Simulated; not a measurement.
# The cluster TaO₄: structure and electronic state

Aim: characterise the cluster TaO₄ as a doublet: its structure, frontier levels and distribution of charge and spin.

Method: UKS PBE0-D4/def2-TZVP; program: unnamed code, Gaussian basis.

Plan: a search for the lowest solution at PBE-D4/def2-SVP; a single point at PBE0-D4/def2-TZVP.

3 further runs of the same task are left out: 3 set aside as unsound or not needed. Runs told in other sessions of the task aren't counted.

### 1 The relaxed structure

The doublet was relaxed beforehand with r2SCAN-D4/def2-SVP. At that level it is the lowest of the isomers that a small search found.

5 atoms, charge 0, spin multiplicity 2.

Atoms are counted from 1 here; the program's logs count them from 0.

Bond lengths: Ta1–O2 2.184 Å, Ta1–O3 2.066 Å, Ta1–O4 1.747 Å, Ta1–O5 1.747 Å, O2–O3 1.327 Å. Angles: O2–Ta1–O3 36.3°, O2–Ta1–O4 120.8°, O2–Ta1–O5 120.8°, O3–Ta1–O4 104.6°, O3–Ta1–O5 104.4°, O4–Ta1–O5 108.9°, Ta1–O2–O3 67.0°, Ta1–O3–O2 76.7°.

Ta takes a core potential in the def2 sets. No spin-orbit coupling is included.

Bonds by kind at the end (by distance):

| bond | count | shortest (Å) | longest (Å) |
| --- | --- | --- | --- |
| O–Ta | 4 | 1.747 | 2.184 |
| O–O | 1 | 1.327 | 1.327 |

### 2 Searching for the lowest solution, PBE-D4/def2-SVP

start.molden holds the orbitals of an earlier run on this state, given as this run's starting guess.

Contents of in.yaml:

```yaml
crystal:
  periodic: [false, false, false]
  atoms:
    - {symbol: Ta, position_ang: [-0.379640, -0.339783, 0.317758]}
    - {symbol: O, position_ang: [1.724298, -0.550770, -0.227789]}
    - {symbol: O, position_ang: [1.175897, 0.560874, -0.701433]}
    - {symbol: O, position_ang: [-0.883088, 0.851297, 1.491697]}
    - {symbol: O, position_ang: [-1.637469, -0.521609, -0.880233]}
basis:
  gaussian: {orbitals: def2-SVP, initial_orbitals: start.molden}
magnetization: {spin_polarized: true, initial_magnetization: 1}
hamiltonian: {xc: pbe, dispersion: d4}
output: {orbitals: {seedname: orbitals}}
```

Command:

```bash
$ dft run in.yaml --threads 4 --pin off --events-out ev --progress --plain --max-ram 4787MiB
```

What it wrote:

```text
Functional definition: PBE
  name "PBE"
  cite "Perdew, Burke & Ernzerhof, Phys. Rev. Lett. 77, 3865 (1996) doi:10.1103/PhysRevLett.77.3865"
  parent pbe
  parameter kappa = 0.804
  parameter beta = 0.06672455060314922
  exchange = pbe_x(kappa = kappa, mu = beta*pi^2/3)
  correlation = pbe_c(beta = beta)
876 factors; their error is unknown
mean field evaluation 1: about -9665.5390 eV, gradient 5.6e2 eV
mean field evaluation 2: about -9684.1324 eV, gradient 4.2e1 eV
mean field evaluation 4: about -9718.7296 eV, gradient 1.9e1 eV
mean field evaluation 8: about -9726.3818 eV, gradient 2.3e-1 eV
mean field evaluation 16: about -9304.1158 eV, gradient 2.4e2 eV
mean field evaluation 32: about -9726.3468 eV, gradient 6.5e-4 eV
mean field evaluation 64: about -9724.9409 eV, gradient 3.6e0 eV
mean field -9726.34681845 eV, -357.4366528234 hartree, gradient 1.5e-5 eV, S^2 0.753383; 9 other end points of the search recorded, 0 dependent functions left out
reference -9726.34687427 eV, -357.4366548747 hartree; 23, 22 occupied and 65, 66 virtual orbitals, 876 factors
Total energy: -9726.45741473 eV, -357.4407171617 hartree
```

Run time: 3.9 s. Hardware: 4 threads of Arm Neoverse V1, shared host.

HOMO -6.66 eV, LUMO -6.07 eV (over both spins); ⟨S²⟩ 0.753 (pure: 0.75).

### 3 Single point, PBE0-D4/def2-TZVP

Edit in.yaml of step 2 so:

```diff
@@ -9,5 +9,6 @@
 basis:
-  gaussian: {orbitals: def2-SVP, initial_orbitals: start.molden}
+  gaussian: {orbitals: def2-TZVP, initial_orbitals: start.molden}
 magnetization: {spin_polarized: true, initial_magnetization: 1}
-hamiltonian: {xc: pbe, dispersion: d4}
+hamiltonian: {xc: pbe0, dispersion: d4}
+scf: {omitted_lower_state_checks: [starts]}
 output: {orbitals: {seedname: orbitals}}
```

The command is unchanged.

What it wrote:

```text
Functional definition: PBE0
  name "PBE0"
  cite "Adamo & Barone, J. Chem. Phys. 110, 6158 (1999) doi:10.1063/1.478522"
  cite "Perdew, Burke & Ernzerhof, Phys. Rev. Lett. 77, 3865 (1996) doi:10.1103/PhysRevLett.77.3865"
  parent pbe
  parameter a = 0.25
  parameter kappa = 0.804
  parameter beta = 0.06672455060314922
  exchange = (1 - a)*pbe_x(kappa = kappa, mu = beta*pi^2/3) + a*exact_x
  correlation = pbe_c(beta = beta)
these checks for a lower state are left out or cut short: starts
1012 factors; their error is unknown
mean field evaluation 1: about -9729.5703 eV, gradient 1.3e2 eV
mean field evaluation 2: about -9733.9823 eV, gradient 4.5e0 eV
mean field evaluation 4: about -9734.1321 eV, gradient 6.9e-3 eV
mean field evaluation 8: about -9734.1559 eV, gradient 1.4e-5 eV
mean field -9734.15590599 eV, -357.7236314972 hartree, gradient 1.4e-5 eV, S^2 0.757651; 0 other end points of the search recorded, 0 dependent functions left out
reference -9734.15593572 eV, -357.7236325899 hartree; 23, 22 occupied and 141, 142 virtual orbitals, 1012 factors
Total energy: -9734.24941737 eV, -357.7270679772 hartree
Checks for a lower state left out: starts
```

Wall time 3.3 s (4 threads of Arm Neoverse V1, shared host).

HOMO -8.30 eV, LUMO -4.71 eV (over both spins); ⟨S²⟩ 0.758 (pure: 0.75).

Mulliken charges, from this run's orbitals:

| atom | value (e) |
| --- | --- |
| Ta1 | 1.38 |
| O2 | -0.20 |
| O3 | -0.12 |
| O4 | -0.53 |
| O5 | -0.53 |

Mulliken spin populations:

| atom | value (e) |
| --- | --- |
| Ta1 | -0.05 |
| O2 | 0.52 |
| O3 | 0.50 |
| O4 | 0.01 |
| O5 | 0.01 |

Largest Mayer bond orders: Ta1–O4 2.09; Ta1–O5 2.09; O2–O3 1.29; Ta1–O3 0.64; Ta1–O2 0.46.

### 4 Outcome

| quantity | value |
| --- | --- |
| point group | Cs |
| near neighbours of the metal | O 2.18, O 2.07, O 1.75, O 1.75 Å |
| HOMO, LUMO at PBE0-D4/def2-TZVP (over both spins) | -8.30, -4.71 eV |
| ⟨S²⟩ | 0.758 |
| charge on the metal (Mulliken, PBE0-D4/def2-TZVP) | +1.38 e |
| spin on the metal (Mulliken) | -0.05 |

**Reading.** The metal has 4 near neighbours by the distance rule, from 1.75 to 2.18 Å. No usable vibrations, so a minimum isn't proven. Whether this spin is the lowest isn't tested here.
